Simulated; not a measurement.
# WS2(110) (R3m bulk, slab 6 Å thick) with one adsorbed SiH3 per surface cell: simulated STM, part 3 of 4

The task: relax WS2(110) (R3m bulk, slab 6 Å thick) with one adsorbed SiH3 per surface cell and compute the vacuum tail of its states by energy, as an STM tip samples it, and see how charge moves on adsorption.

DFT PBE+D3(BJ), scalar-relativistic, plane waves, PAW. Earlier steps stand in the parts before.

### 4 Slab and adsorbate together, for the difference

The input, input.yaml:

```yaml
crystal:
  lattice:
    - [5.46981778, 0.0, 0.0]
    - [1.82327259, 6.16333, 0.0]
    - [0.0, 0.0, 26.7056116571]
  atoms:
    - { symbol: W, position: [0.5, 0.0, 0.3370078213] }
    - { symbol: S, position: [0.7497, 0.2509, 0.3370078213] }
    - { symbol: S, position: [0.919, 0.743, 0.3370078213] }
    - { symbol: W, position: [0.0, 0.0, 0.3961339866] }
    - { symbol: S, position: [0.2497, 0.2509, 0.3961339866] }
    - { symbol: S, position: [0.419, 0.743, 0.3961339866] }
    - { symbol: W, position: [0.4951301755, -0.0024168406, 0.4560072858] }
    - { symbol: S, position: [0.75025564, 0.2496400507, 0.4571464962] }
    - { symbol: S, position: [0.9188106507, 0.7482937709, 0.4565546817] }
    - { symbol: W, position: [0.0047542477, -0.0021614972, 0.517321801] }
    - { symbol: S, position: [0.2375508511, 0.2619698115, 0.5134758736] }
    - { symbol: S, position: [0.4192060246, 0.7351623498, 0.5134855337] }
    - { symbol: W, position: [0.504331669, 0.0083758614, 0.5677621055], spin: 0.13 }
    - { symbol: S, position: [0.7472079322, 0.2441787483, 0.5789335976] }
    - { symbol: S, position: [0.9068607977, 0.7305551116, 0.5777669634] }
    - { symbol: Si, position: [0.183697368, 0.868384614, 0.6188518263] }
    - { symbol: H, position: [0.3237538988, 0.1832651746, 0.6112297198] }
    - { symbol: H, position: [1.0369834777, 0.9946316391, 0.6611599309] }
    - { symbol: H, position: [0.3464820441, 0.6512845894, 0.6376728442] }
basis:
  ecutwfc: 600.0
  fft_grid_basis: typed
kpoints:
  mp_grid: { grid: [5, 4, 1] }
hamiltonian:
  xc: pbe
  dispersion: d3bj
  pseudopotentials: { kind: paw }
scf:
  occupations: { method: gaussian, width: 0.05 }
output:
  forces: true
  eigenvalues: true
  populations: true
  write_density: true
  volumetric_format: npy
  bader: true
efield:
  axis: 3
  dipole_correction: true
  ramp_width: 0.04
magnetization:
  spin_polarized: true
checkpoint:
  read: start.run
  write: ck
  compress: false
  write_wavefunctions: false
  write_every: 100000
```

The run is started by

```sh
$ dft run input.yaml --threads 4 --pin off --max-ram 8847MiB --backend cpu --events-out ev --progress --plain --runs-dir out
```

Standard output:

```text
Warning: checkpoint.read: spin seed differs: saved edb8e2761901…, current 46cebcba609f…; the loaded state replaces the seed-built initial guess (but the starting_ns of a DFT+U solve that opens without the state's occupation matrices), so the run may converge into the producing seed's basin, or, where the symmetry group that follows from this deck's starting moments and starting_ns does not hold the saved magnetisation, lose that magnetisation at its first build. Where atoms have moved since the state was saved, this difference can also decide whether moments are moved with them. A self-consistent run of this deck without the state starts from its starting moments and, under a DFT+U term, its starting_ns
Warning: RAYON_NUM_THREADS=4 ignored (pool sized by the plan → 4); use --threads N
Engine: dft, x86_64-unknown-linux-gnu
Pseudopotentials: kind: paw
Pseudopotential: W, paw, valence charge 14, recommended cutoff 420 eV (normal), W.paw
Pseudopotential: S, paw, valence charge 6, recommended cutoff 420 eV (normal), S.paw
Pseudopotential: Si, paw, valence charge 4, recommended cutoff 420 eV (normal), Si.paw
Pseudopotential: H, paw, valence charge 1, recommended cutoff 420 eV (normal), H.paw
Functional definition: PBE
  parameter kappa = 0.804
  parameter beta = 0.06672455060314922
  exchange = pbe_x(kappa = kappa, mu = beta*pi^2/3)
  correlation = pbe_c(beta = beta)
Crystal: 19 atoms, lattice volume = 900.307 Å³
Basis set: ecut = 600 eV, 29991 PW (Γ), exchange–correlation on 90×108×432 points (8 copies of the dense FFT grid, shifted against one another)
Bands: 88, of which v1, the nominal top of the filled ones, is band 69 counted from 1 (68 counted from 0)
Symmetry: 1 space group operations
k-points: 11 of 20 (time reversal used)
Non-local potential: W, projectors of the file, l = 0: 3, l = 1: 2, l = 2: 2, l = 3: 1
Non-local potential: S, projectors of the file, l = 0: 2, l = 1: 2, l = 2: 2
Non-local potential: Si, projectors of the file, l = 0: 2, l = 1: 2, l = 2: 2
Non-local potential: H, projectors of the file, l = 0: 2, l = 1: 1
PAW form: soft (Blöchl's): semilocal exchange-correlation on the pseudo side does not see the compensation charge
PAW one-centre angular grid: W, 590 points (default); XC on 64 Gauss nodes
PAW one-centre angular grid: S, 110 points (default); XC on 64 Gauss nodes
PAW one-centre angular grid: Si, 110 points (default); XC on 64 Gauss nodes
PAW one-centre angular grid: H, 110 points (default); XC on 64 Gauss nodes
Initial density: read from a saved state, or passed on in memory by an earlier SCF of this step, an earlier step, the calling program or the single point that the run made first
Stability of the state it starts from, as read at its close in the collinear treatment: not read negative (Ritz values of 1 − χ₀K, real part plus size of imaginary part, from 0.62 to 0.91, by its mixing steps under no symmetry); its run was given moments
Starting moments: Σ|m| = 0.13 μB on 1 of 19 sites; this step starts from the density that it was given
Initial wavefunctions: pseudopotential atomic-orbital guess
Functional: x = pbe(κ = 0.804, μ = 0.2195149727645171), c = pbe(β = 0.06672455060314922)
iter 1 solved again at ethr=7.58e-7 eV; its pass at ethr=3.10e-3 eV (dr2=1.04e-3 eV) is discarded
SCF iter   1: F=—  HF=-61638.510930 eV  |F-HF|=—  |Δ(HF+E_count)|=         —  Δρ=6.27e-7 (↑6.02e-7 ↓6.27e-7)  dr2=7.76e-9  dr2_m=1.52e-10  M=0.917 μB ∫|m|=1.041 μB  β_m=1.20  ethr=7.58e-7  p=-0.111 e·Å  D=-2.24e-2 V/Å  ΔV_dip=0.60 eV  dr2_dipole=5.20e-11  V_vac-E_F(+/−)=5.06/4.46 eV  ⟨swp⟩=3.4  Hψ=15080  notcnv=0
efield: sawtooth ramp at fractional position 0.9800 (handed on by an earlier solve), width 0.0400; the density the first Hamiltonian is built on has a dipole p = -0.111 e·Å; the dipole correction subtracts the counter field D = -2.24e-2 V/Å, which shifts the + side's vacuum level by +0.60 eV against the − side's; the planar-averaged density in the ramp window peaks in size at 4.5e-8 e/Å³
eigensolver tolerance schedule: the retry pair's looser diagonalisation over-reported the residual by 133740.70 of it (diagonalisation noise at an unbounded share of the residual, at the tolerance the schedule requests for it); recorded, not acted on — ethr = c·dr2/N_el stays at c = 1.0e-1
preconditioner: auto → LDOS  [metal: Δε(μ)=0.044 eV  Ē_g=7.980 eV  σ=0.050 eV  W_gap=0.41  n_scr=112 (ndim 8)  ℏωp=12.2 eV  f_vac=0.604  D(μ)=2.66/eV (n_scr^D=6)]
spin=Collinear: LDOS preconditioning applied to the charge; magnetization (m = ρ↑ − ρ↓) channel mixes plain (no charge-response kernel on spin).
SCF iter   2: F=—  HF=-61638.510865 eV  |F-HF|=—  |Δ(HF+E_count)|=   6.50e-5  Δρ=2.66e-7 (↑2.38e-7 ↓2.66e-7)  dr2=2.60e-9  dr2_m=9.50e-11  M=0.917 μB ∫|m|=1.041 μB  β_m=0.26  ethr=5.67e-12  p=-0.111 e·Å  D=-2.24e-2 V/Å  ΔV_dip=0.60 eV  dr2_dipole=2.38e-11  V_vac-E_F(+/−)=5.06/4.46 eV  ⟨swp⟩=14.9  Hψ=11892  notcnv=0
density mixer auto → msr1: a metal under ldos (density of states about μ 0.69 of a free-electron gas's, 112 screened modes)
SCF iter   3: F=-61638.510865 eV  HF=-61638.510865 eV  |F-HF|=1.09e-10  |Δ(HF+E_count)|=  1.82e-10  Δρ=1.90e-7 (↑1.77e-7 ↓1.90e-7)  dr2=8.16e-10  dr2_m=6.97e-11  M=0.917 μB ∫|m|=1.041 μB  ethr=1.90e-12  p=-0.111 e·Å  D=-2.24e-2 V/Å  ΔV_dip=0.60 eV  dr2_dipole=1.06e-11  V_vac-E_F(+/−)=5.06/4.46 eV  ⟨swp⟩=1.0  Hψ=3973  notcnv=0
SCF 1 converged in 3 iterations: F = -61638.510865 eV  dr2 = 8.16e-10
SCF converged after 3 iterations
Magnetization: 0.9166 μB (68.9583 up, 68.0417 down)
Absolute magnetization: 1.0426 μB (∫|ρ↑−ρ↓|, with the PAW one-centre terms)
Spin contamination: 0.0164 ħ² per cell (⟨S²⟩ above its minimum at these occupations)
Per-site moments (μB) at R_I (Å): [(0.056064399830938944, 0.9861780714719576), (-0.003547782508560441, 0.9861780714719576), (0.003013994831488931, 0.9962795028422585), (0.0045229284424299545, 0.9861780714719576), (-0.001589045660318595, 0.9861780714719576), (-0.0010047855210672432, 0.9929267046221556), (0.009455770132688668, 0.9908310904976775), (0.006119088397601811, 0.9978688661367829), (0.006182579394400379, 0.9956335754704639), (0.0910837098638342, 0.9883235332421525), (0.006939443435520301, 0.97077261686308), (0.006170889129240785, 0.9909394556690806), (0.11804781797838095, 0.7093037059092854), (0.01662289053299086, 0.9490392495414587), (0.009558652790186604, 0.9263013238957698), (0.0043598598703654895, 0.6131670783825447), (-0.0006166228226531931, 0.7093037059092854), (-0.00038401402171743656, 0.6131670783825447), (0.035380024953456275, 0.6239033948477417)]
Free energy (F): -61638.510865 eV
Harris-Foulkes:  -61638.510865 eV  (|F-HF|=1.09e-10)
Internal energy: -61638.507537 eV  (E = F + TS)
E sigma→0 (E₀):  -61638.509201 eV
Entropy (-TS):   -0.003328 eV (-0.175 meV/atom)
Fermi energy:    0.326343 eV
Dipole field:    D = -0.022361 V/Å  (p = -0.111253 e·Å, saw-weighted, corrected)
Work function:   Φ+ = 5.0594 eV   Φ− = 4.4622 eV
Levels:          The Fermi level and band energies are counted from a zero that moves with the ramp; work functions are not
--- Per-component energies (eV) ---
  E_band       = -2398.218037
  E_kinetic    = 3400.486038
  E_local      = -113841.707399  (includes V_loc(G=0)·N_el)
  E_nonlocal   = 319.767719
  E_hartree    = 55275.681194
  E_xc         = -2384.514845
  E_vxc        = -2145.185398  (∫ρ·V_xc dr)
  E_paw        = -49330.129821  (= ΣΔE_a)
  E_vpaw       = -680.021316  (= ΣTr[D̂ρ^β])
  E_aug_tail   = -0.000264  (compensation charges beyond the density's cutoff)
  E_efield     = 0.001244  (sawtooth field / dipole correction)
  E_vefield    = -2.919605  (∫n·V_field dr)
  E_ewald      = 44927.109906
  E_disp       = -5.201310  (pairwise vdW)
  E_smearing   = -0.003328  (= −TS)
  E_closure    = -0.000000  (closes the sum)
  Σ components = -61638.510865   (vs F -61638.510865, Δ=0.00e0)
--- Forces (eV/Å), atoms counted from 1 ---
  atom   1  W      1.71943947    -0.27793700     2.28380458
  atom   2  S     -0.97165222    -0.44942703    -0.65778669
  atom   3  S     -0.91530654     0.70876730    -0.57747355
  atom   4  W      0.43992453    -0.34248959     0.00663214
  atom   5  S     -0.11151709     0.16560527    -0.47168624
  atom   6  S     -0.15888189     0.19520990    -0.58215286
  atom   7  W     -0.00479367     0.00203163    -0.00144359
  atom   8  S      0.00135008    -0.00227764    -0.00088921
  atom   9  S     -0.00194060     0.00128304     0.00032386
  atom  10  W      0.00049141     0.00830964    -0.00665643
  atom  11  S      0.00264155    -0.00103333     0.00360710
  atom  12  S      0.00494225    -0.00347384     0.00292947
  atom  13  W      0.00461780     0.01099467     0.00356665
  atom  14  S     -0.01071316    -0.01063386    -0.00024759
  atom  15  S     -0.00249265    -0.00750844    -0.00209981
  atom  16  Si    -0.00090223     0.00315720     0.00492250
  atom  17  H      0.00403130    -0.00159178    -0.00355965
  atom  18  H     -0.00040194     0.00182412    -0.00156064
  atom  19  H      0.00116510    -0.00081053    -0.00020060
  max |Σ_I F_I| component: 2.94e-5 eV/Å
--- Band table (eV; the first three rows and the last of 22) ---
  k-point 0 ↑: bands = ["-74.4181", "-74.1672", "-74.1584", "-74.0585", "-73.7451", "-38.8099", "-38.6397", "-38.6229", "-38.5820", "-38.5191", "-38.4874", "-38.4323", "-38.4164", "-38.3792", "-38.3162", "-38.2973", "-38.2672", "-38.2208", "-38.0184", "-37.9004", "-14.7599", "-13.7957", "-13.0626", "-12.9165", "-12.7025", "-12.6433", "-12.5159", "-12.1066", "-11.9338", "-11.6566", "-7.8765", "-6.7175", "-6.2480", "-5.7345", "-5.7046", "-5.5219", "-5.4086", "-5.3529", "-4.9435", "-4.7660", "-4.4390", "-4.2540", "-4.0174", "-3.8687", "-3.6979", "-3.5957", "-3.5109", "-3.3716", "-3.2701", "-3.1432", "-3.0843", "-2.8146", "-2.7302", "-2.6031", "-2.5692", "-2.3559", "-2.2671", "-2.1094", "-1.8180", "-1.6621", "-1.3906", "-1.1012", "-0.9274", "-0.8394", "-0.7221", "-0.6918", "-0.1784", "-0.0213", "0.1493", "0.3901", "0.8345", "1.0227", "1.3495", "1.9701", "2.1134", "2.2637", "2.7135", "2.8303", "2.9950", "3.1492", "3.2339", "3.3477", "3.5355", "3.7056", "3.8450", "4.0714", "4.1252", "4.3611"]
  k-point 1 ↑: bands = ["-74.4181", "-74.1672", "-74.1584", "-74.0585", "-73.7451", "-38.8099", "-38.6397", "-38.6229", "-38.5820", "-38.5191", "-38.4874", "-38.4323", "-38.4164", "-38.3792", "-38.3162", "-38.2973", "-38.2672", "-38.2208", "-38.0184", "-37.9004", "-14.6602", "-13.7165", "-13.2315", "-12.9175", "-12.7679", "-12.6729", "-12.4915", "-12.0915", "-11.9784", "-11.7141", "-7.8597", "-6.3877", "-6.2272", "-5.6667", "-5.5743", "-5.4763", "-5.3434", "-5.2631", "-4.9608", "-4.8029", "-4.4811", "-4.2747", "-3.9577", "-3.8718", "-3.7287", "-3.6243", "-3.5548", "-3.4845", "-3.3034", "-3.2577", "-3.0915", "-2.8091", "-2.7332", "-2.6287", "-2.5023", "-2.4080", "-2.3179", "-2.0999", "-1.9497", "-1.8010", "-1.7196", "-1.1997", "-1.0506", "-0.8125", "-0.7757", "-0.5180", "-0.3042", "-0.0486", "0.2865", "0.4900", "0.8469", "1.1710", "1.4463", "2.1726", "2.2400", "2.3975", "2.6691", "2.8221", "2.9664", "3.1200", "3.1987", "3.3257", "3.5869", "3.6760", "3.8049", "4.1070", "4.2339", "4.4233"]
  k-point 2 ↑: bands = ["-74.4181", "-74.1672", "-74.1584", "-74.0585", "-73.7451", "-38.8099", "-38.6397", "-38.6229", "-38.5820", "-38.5191", "-38.4874", "-38.4323", "-38.4164", "-38.3792", "-38.3162", "-38.2974", "-38.2672", "-38.2208", "-38.0184", "-37.9004", "-14.5334", "-13.6224", "-13.4182", "-12.9786", "-12.7963", "-12.6958", "-12.4730", "-12.0807", "-12.0105", "-11.7740", "-7.8470", "-6.3690", "-5.7806", "-5.6454", "-5.5612", "-5.3722", "-5.3293", "-4.9523", "-4.8962", "-4.7540", "-4.5477", "-4.2238", "-4.0300", "-3.9374", "-3.8360", "-3.7477", "-3.6416", "-3.5815", "-3.5061", "-3.2588", "-3.1087", "-2.9091", "-2.7640", "-2.6811", "-2.6113", "-2.4552", "-2.3584", "-2.1810", "-1.9986", "-1.8871", "-1.6451", "-1.2037", "-1.0367", "-0.8658", "-0.7620", "-0.4532", "-0.4240", "-0.0517", "0.3362", "0.5796", "0.8712", "1.2623", "1.5038", "2.1454", "2.5187", "2.6709", "2.7332", "2.7915", "2.8547", "3.0914", "3.1523", "3.2487", "3.5395", "3.6688", "3.7865", "4.1126", "4.2422", "4.4655"]
  k-point 10 ↓: bands = ["-74.3831", "-74.1576", "-74.1060", "-74.0561", "-73.5959", "-38.7680", "-38.6072", "-38.5513", "-38.5223", "-38.5032", "-38.4129", "-38.4041", "-38.3598", "-38.3444", "-38.3120", "-38.2939", "-38.2392", "-38.0530", "-37.8231", "-37.7059", "-13.9961", "-13.5439", "-13.2738", "-13.1480", "-13.0110", "-12.7916", "-12.6369", "-12.3133", "-12.0222", "-11.7639", "-8.1129", "-6.1930", "-5.9765", "-5.6000", "-5.3421", "-5.1636", "-5.1109", "-4.9573", "-4.7954", "-4.5241", "-4.4736", "-4.3170", "-4.2035", "-4.1208", "-3.8909", "-3.7825", "-3.5378", "-3.4764", "-3.3547", "-3.1970", "-2.9850", "-2.7781", "-2.6103", "-2.4615", "-2.3173", "-2.2231", "-2.0587", "-1.9686", "-1.8433", "-1.7082", "-1.6323", "-1.3181", "-1.1998", "-1.0063", "-0.8579", "-0.6283", "-0.2868", "-0.0956", "0.5254", "0.7882", "0.8816", "1.3128", "1.4818", "2.2080", "2.2993", "2.5677", "2.7077", "2.8262", "3.0035", "3.2035", "3.3326", "3.4856", "3.7183", "3.8454", "3.8687", "4.0784", "4.2496", "4.2922"]
--- Löwdin populations: 19 sites ---
  site symbol       q [e]    m [muB]
     0      W     13.3779     0.0981
     1      S      6.2735    -0.0059
     2      S      6.2996     0.0059
     3      W     13.4935     0.0074
     4      S      6.0591    -0.0026
     5      S      6.0695    -0.0009
     6      W     13.5231     0.0135
     7      S      6.1028     0.0074
     8      S      6.1118     0.0107
     9      W     13.4963     0.1451
    10      S      6.0410     0.0086
    11      S      6.0977     0.0099
    12      W     13.4986     0.4243
    13      S      6.1923     0.0388
    14      S      6.1849     0.0218
    15     Si      3.6674     0.0513
    16      H      1.1058    -0.0066
    17      H      1.0512    -0.0017
    18      H      1.0586     0.0561
  spilling = 0.009454 (of n_electrons = 137.000000)
--- Bader charges: 19 sites ---
  site symbol  charge [e]  shift [e]    m [muB]
     0      W      1.2222     0.0036     0.0946
     1      S     -0.6752     0.0019    -0.0028
     2      S     -0.6804     0.0016     0.0066
     3      W      1.4298     0.0049     0.0068
     4      S     -0.6641     0.0027    -0.0011
     5      S     -0.6546     0.0025     0.0003
     6      W      1.3706     0.0049     0.0123
     7      S     -0.6690     0.0023     0.0110
     8      S     -0.6757     0.0024     0.0096
     9      W      1.3811     0.0043     0.1322
    10      S     -0.6487     0.0026     0.0227
    11      S     -0.6827     0.0025     0.0228
    12      W      1.2669     0.0033     0.3941
    13      S     -0.6333     0.0018     0.0388
    14      S     -0.9462     0.0055     0.0353
    15     Si      1.7710     0.0114     0.0645
    16      H     -0.2744     0.0011     0.0026
    17      H     -0.6322     0.0042     0.0016
    18      H     -0.6050     0.0037     0.0645
  estimated error of the sums over rays = 8.0e-4 e
```

It took 85 s on 4 threads of Intel Xeon 6975P-C (Granite Rapids), shared host; peak memory 4.2 GiB.

This gives work function 5.06 eV (top face), 4.46 eV (bottom face); dipole along +c -0.111 e·Å per cell.

[end of part 3 of 4]
